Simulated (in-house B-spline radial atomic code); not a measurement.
**Mn⁺: ionisation energy by several methods**

Wanted: one ionisation energy, Mn⁺ to configuration [Ar] 3d5, up the ladder of functionals.

The numbers are computed with in-house B-spline radial atomic code version 1 (scalar-relativistic (X2C), several functionals, spin-polarised; spherical all-electron atom at the radial basis limit), except any that are marked as measured or tabulated.

## Step 1: Starting point

```
element       : manganese (Z = 25)
charge        : +1
electrons     : 24
configuration : [Ar] 3d5 4s1
nucleus       : Fermi, rms radius 3.706 fm
```

The outer shells:

[Ar] 3d5 4s1
```
[Ar] core
3d [↑ ][↑ ][↑ ][↑ ][↑ ]
4s [↑ ]
```

Where spins are not typed, each open shell is filled with up spins first.

## Step 2: PBE, a GGA

The run's settings:

```ini
Z = 25
electrons = 24.0
configuration = [Ar] 3d5 4s1
hamiltonian = x2c
method = pbe,pbe
spin_polarised = True
nucleus = fermi
rms_radius = 3.7057
mass_number = 55
atomic_mass = 54.93804304
speed_of_light = 137.035999084
```

## Step 3: LDA (PW92)

Changes to the settings of step 2:

```diff
@@ -4,3 +4,3 @@
 hamiltonian = x2c
-method = pbe,pbe
+method = lda,pw
 spin_polarised = True
```

## Step 4: Hartree-Fock

Changes to the settings of step 3:

```diff
@@ -4,3 +4,3 @@
 hamiltonian = x2c
-method = lda,pw
+method = hf
 spin_polarised = True
```

## Step 5: revTPSS, a meta-GGA

Changes to the settings of step 4:

```diff
@@ -4,3 +4,3 @@
 hamiltonian = x2c
-method = hf
+method = revtpss,revtpss
 spin_polarised = True
```

## Step 6: LC-ωPBE, a range-separated hybrid

Changes to the settings of step 5:

```diff
@@ -4,3 +4,3 @@
 hamiltonian = x2c
-method = revtpss,revtpss
+method = lc_wpbe
 spin_polarised = True
```

## Step 7: TPSS, a meta-GGA

Changes to the settings of step 6:

```diff
@@ -4,3 +4,3 @@
 hamiltonian = x2c
-method = lc_wpbe
+method = tpss,tpss
 spin_polarised = True
```

## Step 8: PBE0, a global hybrid

Changes to the settings of step 7:

```diff
@@ -4,3 +4,3 @@
 hamiltonian = x2c
-method = tpss,tpss
+method = pbe0
 spin_polarised = True
```

## Step 9: exchange-only LDA

Changes to the settings of step 8:

```diff
@@ -4,3 +4,3 @@
 hamiltonian = x2c
-method = pbe0
+method = lda,
 spin_polarised = True
```

## Step 10: B3LYP, a global hybrid

Changes to the settings of step 9:

```diff
@@ -4,3 +4,3 @@
 hamiltonian = x2c
-method = lda,
+method = b3lyp
 spin_polarised = True
```

Before running: The tabulated ionisation energy is 15.64 ± 7e-05 eV (measured; NIST Atomic Spectra Database). What does each method give, and which comes nearest?

The runs gave:

| method | rung | total energy (hartree) | ΔSCF (eV) | −ε highest (eV) | ΔSCF less tabulated (eV) |
| --- | --- | --- | --- | --- | --- |
| LDA (PW92) | LDA | -1155.8668 | 16.517 | 12.850 (4s up) | +0.877 |
| exchange-only LDA | LDA | -1153.8684 | 15.937 | 12.280 (4s up) | +0.297 |
| PBE | GGA | -1158.0722 | 16.295 | 12.613 (4s up) | +0.655 |
| revTPSS | meta-GGA | -1157.9766 | 15.971 | 12.516 (4s up) | +0.331 |
| TPSS | meta-GGA | -1158.3316 | 16.028 | 12.527 (4s up) | +0.388 |
| PBE0 | global hybrid | -1158.0995 | 15.970 | 13.292 (4s up) | +0.330 |
| B3LYP | global hybrid | -1158.3319 | 16.100 | 13.173 (4s up) | +0.460 |
| LC-ωPBE | range-separated hybrid | -1158.1265 | 15.759 | 15.584 (4s up) | +0.119 |
| Hartree-Fock | Hartree-Fock | -1157.1863 | 14.851 | 14.976 (4s up) | -0.789 |

**Reading.** The tabulated ionisation energy is 15.64 ± 7e-05 eV (measured; NIST Atomic Spectra Database). LC-ωPBE comes nearest (+0.119 eV) and LDA (PW92) is farthest (+0.877 eV, 5.6 %). Mean absolute error by rung (exchange-only levels left out): LDA 0.88 eV, GGA 0.66 eV, meta-GGA 0.36 eV, global hybrid 0.39 eV, range-separated hybrid 0.12 eV, Hartree-Fock 0.79 eV. Relativistic terms that these runs lack can be as large as the gaps between close methods, so the nearest may be so by luck. PBE is off by +0.655 eV. For the semilocal functionals minus the highest level recovers only 77 to 78 % of their own ΔSCF value, a mark of self-interaction.

**Sources of the measured values.**

NIST Atomic Spectra Database reports: ionisation energy of Mn⁺ 15.64 eV.

Timing: 9 timed runs behind this took 0.23 to 1.5 s of wall time each (median 0.37 s), on one thread (processor not recorded).
